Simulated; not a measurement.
# SiH₂Br (doublet): one geometry, many settings at distance Br1–H2 along a hydrogen transfer = 1.668 Å

What do other methods and options give for SiH₂Br (doublet) at this geometry, and how long do they take?

Computed with an electronic-structure code, Gaussian basis. Level: the settings change from run to run.

9 further runs of the same task are left out: 9 that didn't finish.

## Step 1: The geometry

The geometry derives from fragments relaxed apart (PBE0/def2-TZVP) and kept rigid, so it is no stationary point. A hydrogen atom is moved between rigid fragments. No spin-orbit coupling is included. The filled d shell of Br may be among the frozen orbitals whatever the setting's name suggests; the logs give the count.

4 atoms, charge 0, spin multiplicity 2.

Atoms are counted from 1 here; the program's logs count them from 0.

Bond lengths: Br1–H2 1.668 Å, H2–Si3 1.539 Å, Si3–H4 1.532 Å. Angles: Br1–H2–Si3 180.0°, H2–Si3–H4 105.0°.

Geometry (Å):

```
atom     x (Å)     y (Å)    z (Å)
 Br1  -2.11961   0.36988  0.00000
  H2  -0.45161   0.36988  0.00000
 Si3   1.08739   0.36988  0.00000
  H4   1.48383  -1.10963  0.00000
```

## Step 2: BCCD(T) on ROHF/def2-mTZVP

Contents of in.yaml:

```yaml
crystal:
  periodic: [false, false, false]
  atoms:
    - {symbol: Br, position_ang: [-2.119609, 0.369878, 0.000000]}
    - {symbol: H, position_ang: [-0.451609, 0.369878, 0.000000]}
    - {symbol: Si, position_ang: [1.087391, 0.369878, 0.000000]}
    - {symbol: H, position_ang: [1.483826, -1.109635, 0.000000]}
basis:
  gaussian: {orbitals: def2-mTZVP, fitting: {mean_field: def2-universal-jkfit}}
magnetization: {spin_polarized: false, initial_magnetization: 1}
correlation: {method: bccd_t, electrons: outside_noble_gas}
```

Run with:

```console
> dft run in.yaml --threads 1 --pin off --events-out ev --progress --plain --max-ram 2393MiB
```

Output, cut to the lines that bear on the results:

```text
Functional definition: HF
  name "HF"
  cite "Fock, Z. Phys. 61, 126 (1930) doi:10.1007/BF01340294"
  parent pbe
[...]
430 factors; integrals over basis functions are off by at most 7.2e-1 eV
[...]
mean field -77889.42984946 eV, -2862.3837516158 hartree, gradient 2.5e-6 eV, S^2 0.750000; 8 other end points of the search recorded, 0 dependent functions left out
[...]
determinant -77889.42984946 eV, -2862.3837516158 hartree, with singles and doubles -77895.84991317 eV, -2862.6196846057 hartree
determinant -77888.68850675 eV, -2862.3565077739 hartree, with singles and doubles -77895.36329281 eV, -2862.6018016372 hartree
determinant -77887.24495405 eV, -2862.3034581907 hartree, with singles and doubles -77893.32523472 eV, -2862.5269043837 hartree
determinant -77885.03941064 eV, -2862.2224059651 hartree, with singles and doubles -77891.70931903 eV, -2862.4675205775 hartree
determinant -77889.42984946 eV, -2862.3837516158 hartree, with singles and doubles -77895.85455371 eV, -2862.6198551421 hartree
determinant -77888.68850675 eV, -2862.3565077739 hartree, with singles and doubles -77895.36591301 eV, -2862.6018979279 hartree
19 core orbitals not correlated: weight in the atoms' cores, before any rotation towards them, 1.000 or more for the frozen orbitals, at most 0.000 for the correlated occupied ones
reference -77889.42984946 eV, -2862.3837516158 hartree; 7, 6 occupied and 38, 39 virtual orbitals, 430 factors
second order -5.41137489 eV of doubles, -0.10532424 eV of singles
cycle   1  -6.42683076 eV  change   -2.1e-3 eV  update   7.0e-3
[...]
cycle  10  -6.42094917 eV  change    5.1e-6 eV  update   1.1e-5
perturbative correction -0.17561899 eV, -0.0064538789 hartree
Total energy: -77896.02641762 eV, -2862.6261710246 hartree
```

Run time: 16 s. Hardware: 1 thread of Arm Neoverse V2, shared host.

From the report: correlation -6.5966 eV; largest double amplitude 0.05.

## Step 3: CCSD on ROHF/cc-pVDZ

in.yaml, as its differences from that of step 2:

```diff
@@ -8,4 +8,4 @@
 basis:
-  gaussian: {orbitals: def2-mTZVP, fitting: {mean_field: def2-universal-jkfit}}
+  gaussian: {orbitals: cc-pVDZ}
 magnetization: {spin_polarized: false, initial_magnetization: 1}
-correlation: {method: bccd_t, electrons: outside_noble_gas}
+correlation: {method: ccsd, electrons: valence}
```

Launched as before.

Output, cut to the lines that bear on the results:

```text
Functional definition: HF
  name "HF"
  cite "Fock, Z. Phys. 61, 126 (1930) doi:10.1007/BF01340294"
  parent pbe
[...]
588 factors; integrals over basis functions are off by at most 1.8e-3 eV
[...]
mean field -77888.78942293 eV, -2862.3602163750 hartree, gradient 9.1e-6 eV, S^2 0.750000; 8 other end points of the search recorded, 0 dependent functions left out
[...]
determinant -77888.78942293 eV, -2862.3602163750 hartree, with singles and doubles -77895.82335412 eV, -2862.6187085785 hartree
determinant -77888.06621693 eV, -2862.3336390446 hartree, with singles and doubles -77895.32955962 eV, -2862.6005619654 hartree
determinant -77886.58005594 eV, -2862.2790236355 hartree, with singles and doubles -77893.38222731 eV, -2862.5289988227 hartree
determinant -77884.41991315 eV, -2862.1996398523 hartree, with singles and doubles -77891.75118158 eV, -2862.4690589980 hartree
determinant -77888.78942293 eV, -2862.3602163750 hartree, with singles and doubles -77895.82297444 eV, -2862.6186946253 hartree
determinant -77888.06621693 eV, -2862.3336390446 hartree, with singles and doubles -77895.33238869 eV, -2862.6006659318 hartree
14 core orbitals not correlated: weight in the atoms' cores, before any rotation towards them, 1.000 or more for the frozen orbitals, at most 0.000 for the correlated occupied ones
reference -77888.78942293 eV, -2862.3602163750 hartree; 12, 11 occupied and 29, 30 virtual orbitals, 588 factors
second order -5.98786249 eV of doubles, -0.10813786 eV of singles
cycle   1  -7.03355396 eV  change   -2.5e-6 eV  update   3.3e-6
Total energy: -77895.82297689 eV, -2862.6186947156 hartree
```

It took 14 s on 1 thread of Arm Neoverse V2, shared host.

From the report: correlation -7.0336 eV; T1 0.018; largest double amplitude 0.05.

## Step 4: CCSD on ROHF/6-31G*

in.yaml, as its differences from that of step 3:

```diff
@@ -8,4 +8,4 @@
 basis:
-  gaussian: {orbitals: cc-pVDZ}
+  gaussian: {orbitals: "6-31G*"}
 magnetization: {spin_polarized: false, initial_magnetization: 1}
-correlation: {method: ccsd, electrons: valence}
+correlation: {method: ccsd, electrons: outside_noble_gas}
```

Same command.

Output, cut to the lines that bear on the results:

```text
Functional definition: HF
  name "HF"
  cite "Fock, Z. Phys. 61, 126 (1930) doi:10.1007/BF01340294"
  parent pbe
[...]
560 factors; integrals over basis functions are off by at most 9.8e-4 eV
[...]
mean field -77880.58747325 eV, -2862.0588002837 hartree, gradient 2.8e-6 eV, S^2 0.750000; 5 other end points of the search recorded, 0 dependent functions left out
[...]
determinant -77880.58747325 eV, -2862.0588002837 hartree, with singles and doubles -77886.63395920 eV, -2862.2810045440 hartree
determinant -77879.81547053 eV, -2862.0304297071 hartree, with singles and doubles -77886.14102428 eV, -2862.2628895198 hartree
determinant -77878.41141170 eV, -2861.9788314966 hartree, with singles and doubles -77884.14625769 eV, -2862.1895831996 hartree
determinant -77880.58747325 eV, -2862.0588002837 hartree, with singles and doubles -77886.63391599 eV, -2862.2810029559 hartree
determinant -77879.81547053 eV, -2862.0304297071 hartree, with singles and doubles -77886.14420974 eV, -2862.2630065831 hartree
19 core orbitals not correlated: weight in the atoms' cores, before any rotation towards them, 1.000 or more for the frozen orbitals, at most 0.000 for the correlated occupied ones
reference -77880.58747325 eV, -2862.0588002837 hartree; 7, 6 occupied and 32, 33 virtual orbitals, 560 factors
second order -5.02233724 eV of doubles, -0.10468857 eV of singles
cycle   1  -6.04644571 eV  change   -3.0e-6 eV  update   2.7e-6
Total energy: -77886.63391895 eV, -2862.2810030649 hartree
```

Run time: 8.5 s. Hardware: 1 thread of Arm Neoverse V2, shared host.

From the report: correlation -6.0464 eV; T1 0.027; largest double amplitude 0.06.

## Step 5: CISD/cc-pVDZ

in.yaml, as its differences from that of step 4:

```diff
@@ -8,4 +8,5 @@
 basis:
-  gaussian: {orbitals: "6-31G*"}
+  gaussian: {orbitals: cc-pVDZ}
 magnetization: {spin_polarized: false, initial_magnetization: 1}
-correlation: {method: ccsd, electrons: outside_noble_gas}
+correlation: {active_space: {ras: {orbitals: [11, 1, 29], electrons: 23, max_holes: 2, max_particles: 2}, fixed_orbitals: true}}
+output: {forces: true}
```

The command is unchanged.

Output, cut to the lines that bear on the results:

```text
Functional definition: HF
  name "HF"
  cite "Fock, Z. Phys. 61, 126 (1930) doi:10.1007/BF01340294"
  parent pbe
[...]
588 factors; integrals over basis functions are off by at most 1.8e-3 eV
[...]
mean field -77888.78942293 eV, -2862.3602163750 hartree, gradient 9.1e-6 eV, S^2 0.750000; 7 other end points of the search recorded, 0 dependent functions left out
reference -77888.78942293 eV, -2862.3602163750 hartree; 26, 25 occupied and 29, 30 virtual orbitals, 588 factors
state -77895.16255399 eV, -2862.5944246217 hartree
[...]
Total energy: -77895.16255399 eV, -2862.5944246217 hartree
Atom 0 at    -2.119609     0.369878     0.000000 Å, force    -0.843186    -0.074702    -0.000000 eV/Å
Atom 1 at    -0.451609     0.369878     0.000000 Å, force    -1.279245    -0.179957    -0.000000 eV/Å
Atom 2 at     1.087391     0.369878     0.000000 Å, force     2.484916     0.204775     0.000000 eV/Å
Atom 3 at     1.483826    -1.109635     0.000000 Å, force    -0.362484     0.049884     0.000000 eV/Å
Dipole moment:     0.642900    -0.065937     0.000000 e Å
```

Wall time 25 s (1 thread of Arm Neoverse V2, shared host).

From the report: 134,328 determinants.

## Step 6: HF/def2-SVP

Contents of in.yaml:

```yaml
crystal:
  periodic: [false, false, false]
  atoms:
    - {symbol: Br, position_ang: [-2.119609, 0.369878, 0.000000]}
    - {symbol: H, position_ang: [-0.451609, 0.369878, 0.000000]}
    - {symbol: Si, position_ang: [1.087391, 0.369878, 0.000000]}
    - {symbol: H, position_ang: [1.483826, -1.109635, 0.000000]}
basis:
  gaussian: {orbitals: def2-SVP, fitting: {mean_field: def2-universal-jkfit}}
magnetization: {spin_polarized: false, initial_magnetization: 1}
hamiltonian: {xc: hf}
output: {orbitals: {seedname: orbitals}}
```

The command is unchanged.

Output:

```text
Functional definition: HF
  name "HF"
  cite "Fock, Z. Phys. 61, 126 (1930) doi:10.1007/BF01340294"
  parent pbe
  exchange = exact_x
  correlation = 0
430 factors; integrals over basis functions are off by at most 4.0e-1 eV
mean field evaluation 1: about -77877.1801 eV, gradient 1.4e1 eV
mean field evaluation 2: about -77878.0370 eV, gradient 1.0e1 eV
mean field evaluation 4: about -77878.3997 eV, gradient 8.1e-1 eV
mean field evaluation 8: about -77878.4482 eV, gradient 3.8e-3 eV
mean field evaluation 16: about -77877.7207 eV, gradient 1.2e-5 eV
mean field -77878.44819398 eV, -2861.9801832207 hartree, gradient 1.8e-5 eV, S^2 0.750000; 2 other end points of the search recorded, 0 dependent functions left out
reference -77878.44819398 eV, -2861.9801832207 hartree; 26, 25 occupied and 34, 35 virtual orbitals, 430 factors
Total energy: -77878.44819398 eV, -2861.9801832207 hartree
```

Wall time 0.78 s (1 thread of Arm Neoverse V2, shared host).

## Step 7: CCSD(T) on ROHF/def2-SVP

in.yaml, as its differences from that of step 6:

```diff
@@ -8,5 +8,5 @@
 basis:
-  gaussian: {orbitals: def2-SVP, fitting: {mean_field: def2-universal-jkfit}}
+  gaussian: {orbitals: def2-SVP}
 magnetization: {spin_polarized: false, initial_magnetization: 1}
-hamiltonian: {xc: hf}
-output: {orbitals: {seedname: orbitals}}
+correlation: {method: ccsd_t, electrons: outside_noble_gas}
+scf: {lower_state_search: full}
```

Launched as before.

Output, cut to the lines that bear on the results:

```text
Functional definition: HF
  name "HF"
  cite "Fock, Z. Phys. 61, 126 (1930) doi:10.1007/BF01340294"
  parent pbe
[...]
581 factors; integrals over basis functions are off by at most 1.6e-3 eV
[...]
mean field -77878.44932764 eV, -2861.9802248817 hartree, gradient 2.5e-6 eV, S^2 0.750000; 10 other end points of the search recorded, 0 dependent functions left out
[...]
determinant -77878.44932764 eV, -2861.9802248817 hartree, with singles and doubles -77885.25907691 eV, -2862.2304785519 hartree
determinant -77877.72191464 eV, -2861.9534929473 hartree, with singles and doubles -77884.76331958 eV, -2862.2122598059 hartree
determinant -77876.26927201 eV, -2861.9001093152 hartree, with singles and doubles -77882.83339996 eV, -2862.1413365679 hartree
determinant -77878.44932764 eV, -2861.9802248817 hartree, with singles and doubles -77885.25892807 eV, -2862.2304730820 hartree
determinant -77877.72191464 eV, -2861.9534929473 hartree, with singles and doubles -77884.76680080 eV, -2862.2123877382 hartree
[...]
19 core orbitals not correlated: weight in the atoms' cores, before any rotation towards them, 1.000 or more for the frozen orbitals, at most 0.000 for the correlated occupied ones
reference -77878.44932764 eV, -2861.9802248817 hartree; 7, 6 occupied and 34, 35 virtual orbitals, 581 factors
second order -5.71266172 eV of doubles, -0.10805127 eV of singles
cycle   1  -6.80960373 eV  change   -3.3e-6 eV  update   3.1e-6
perturbative correction -0.16616113 eV, -0.0061063088 hartree
Total energy: -77885.42509250 eV, -2862.2365795121 hartree
```

It took 12 s on 1 thread of Arm Neoverse V2, shared host.

From the report: correlation -6.9758 eV; T1 0.025; largest double amplitude 0.06.

## Step 8: BCCD(T) on UHF/cc-pVDZ

Contents of in.yaml:

```yaml
crystal:
  periodic: [false, false, false]
  atoms:
    - {symbol: Br, position_ang: [-2.119609, 0.369878, 0.000000]}
    - {symbol: H, position_ang: [-0.451609, 0.369878, 0.000000]}
    - {symbol: Si, position_ang: [1.087391, 0.369878, 0.000000]}
    - {symbol: H, position_ang: [1.483826, -1.109635, 0.000000]}
basis:
  gaussian: {orbitals: cc-pVDZ}
magnetization: {spin_polarized: true, initial_magnetization: 1}
correlation: {method: bccd_t, electrons: valence, diis_vectors: 12}
accuracy: high
```

Launched as before.

Output, cut to the lines that bear on the results:

```text
Functional definition: HF
  name "HF"
  cite "Fock, Z. Phys. 61, 126 (1930) doi:10.1007/BF01340294"
  parent pbe
[...]
1068 factors; integrals over basis functions are off by at most 4.7e-9 eV
[...]
mean field -77889.07824209 eV, -2862.3708302833 hartree, gradient 6.3e-8 eV, S^2 1.089398; 14 other end points of the search recorded, 0 dependent functions left out
determinant -77889.07824209 eV, -2862.3708302833 hartree, with singles and doubles -77895.76268768 eV, -2862.6164791280 hartree
determinant -77888.75737475 eV, -2862.3590386262 hartree, with singles and doubles -77895.26471190 eV, -2862.5981788556 hartree
determinant -77888.38323905 eV, -2862.3452893927 hartree, with singles and doubles -77895.46931725 eV, -2862.6056979634 hartree
determinant -77888.33856089 eV, -2862.3436475005 hartree, with singles and doubles -77895.16943504 eV, -2862.5946774957 hartree
[...]
determinant -77888.75737475 eV, -2862.3590386262 hartree, with singles and doubles -77895.30076230 eV, -2862.5995036833 hartree
determinant -77888.38323905 eV, -2862.3452893927 hartree, with singles and doubles -77895.78306070 eV, -2862.6172278227 hartree
determinant -77888.16915670 eV, -2862.3374220114 hartree, with singles and doubles -77895.32797392 eV, -2862.6005036918 hartree
14 core orbitals not correlated: weight in the atoms' cores, before any rotation towards them, 1.000 or more for the frozen orbitals, at most 0.000 for the correlated occupied ones
reference -77889.07824209 eV, -2862.3708302833 hartree; 12, 11 occupied and 29, 30 virtual orbitals, 1068 factors
second order -5.60760553 eV of doubles, -0.00000000 eV of singles
cycle   1  -6.80139062 eV  change   -6.1e-2 eV  update   3.8e-2
[...]
cycle  36  -6.74001852 eV  change  -2.7e-10 eV  update  6.2e-10
perturbative correction -0.16748792 eV, -0.0061550677 hartree
Total energy: -77895.98574853 eV, -2862.6246764629 hartree
```

Wall time 49 s (1 thread of Arm Neoverse V2, shared host); peak memory 0.28 GiB.

From the report: ⟨S²⟩ of the determinant 1.089 (pure doublet: 0.75); correlation -6.9075 eV; largest double amplitude 0.06.

## Step 9: CCSD(T)/6-31G

in.yaml, as its differences from that of step 8:

```diff
@@ -8,5 +8,7 @@
 basis:
-  gaussian: {orbitals: cc-pVDZ}
+  gaussian: {orbitals: 6-31G}
 magnetization: {spin_polarized: true, initial_magnetization: 1}
-correlation: {method: bccd_t, electrons: valence, diis_vectors: 12}
+hamiltonian: {xc: {name: r2SCAN}}
+correlation: {method: ccsd_t, electrons: outside_noble_gas}
 accuracy: high
+output: {forces: true}
```

Launched as before.

Output, cut to the lines that bear on the results:

```text
Functional definition: r2SCAN
  name "r2SCAN"
  cite "Furness, Kaplan, Ning, Perdew & Sun, J. Phys. Chem. Lett. 11, 8208 (2020) doi:10.1021/acs.jpclett.0c02405"
  cite "Furness, Kaplan, Ning, Perdew & Sun, J. Phys. Chem. Lett. 11, 9248 (2020) doi:10.1021/acs.jpclett.0c03077"
  parent r2scan
[...]
779 factors; integrals over basis functions are off by at most 2.3e-8 eV
[...]
mean field -77940.65910071 eV, -2864.2663918751 hartree, gradient 1.9e-8 eV, S^2 0.754035; 12 other end points of the search recorded, 0 dependent functions left out
19 core orbitals not correlated: weight in the atoms' cores, before any rotation towards them, 1.000 or more for the frozen orbitals, at most 0.000 for the correlated occupied ones
reference -77878.27963128 eV, -2861.9739886555 hartree; 7, 6 occupied and 20, 21 virtual orbitals, 779 factors
second order -2.45651129 eV of doubles, -0.23214765 eV of singles
cycle   1  -2.98383887 eV  change   -3.0e-1 eV  update   7.8e-2
[...]
cycle  28  -3.23385688 eV  change   3.0e-11 eV  update  8.7e-10
perturbative correction -0.06313053 eV, -0.0023200040 hartree
[...]
Total energy: -77881.57661869 eV, -2862.0951507080 hartree
Atom 0 at    -2.119609     0.369878     0.000000 Å, force    -1.774386    -0.076541    -0.000000 eV/Å
Atom 1 at    -0.451609     0.369878     0.000000 Å, force    -0.789959    -0.107543    -0.000000 eV/Å
Atom 2 at     1.087391     0.369878     0.000000 Å, force     2.677660     0.797865    -0.000000 eV/Å
Atom 3 at     1.483826    -1.109635     0.000000 Å, force    -0.113314    -0.613782    -0.000000 eV/Å
Dipole moment:     0.682032    -0.116821    -0.000000 e Å
```

It took 68 s on 1 thread of Arm Neoverse V2, shared host; peak memory 0.26 GiB.

From the report: ⟨S²⟩ of the determinant 0.754 (pure doublet: 0.75); correlation -3.2970 eV; T1 0.029; largest double amplitude 0.06. The orbitals are Kohn-Sham ones, so correlation energy and T1 don't compare with those on Hartree-Fock orbitals.

## Step 10: The runs in one table

```
                             level         correlated  functions  energy (eV)    time
        BCCD(T) on ROHF/def2-mTZVP  outside noble gas         64  -77896.0264    16 s
              CCSD on ROHF/cc-pVDZ            valence         55  -77895.8230    14 s
               CCSD on ROHF/6-31G*  outside noble gas         58  -77886.6339   8.5 s
                      CISD/cc-pVDZ            valence         55  -77895.1626    25 s
                       HF/def2-SVP                            60  -77878.4482  0.78 s
          CCSD(T) on ROHF/def2-SVP  outside noble gas         60  -77885.4251    12 s
            BCCD(T) on UHF/cc-pVDZ            valence         55  -77895.9857    49 s
CCSD(T)/6-31G (on r2SCAN orbitals)  outside noble gas         46  -77881.5766    68 s
```

## Step 11: Outcome

```
quantity                                     value
    runs                                         8
quickest                       HF/def2-SVP, 0.78 s
 slowest  CCSD(T)/6-31G (on r2SCAN orbitals), 68 s
```

**Reading.** Total energies in different bases, with other cores or another treatment of relativity can't be set against each other. CCSD(T)/6-31G (on r2SCAN orbitals) took 87 times as long as HF/def2-SVP; the jobs differ in more than the method.
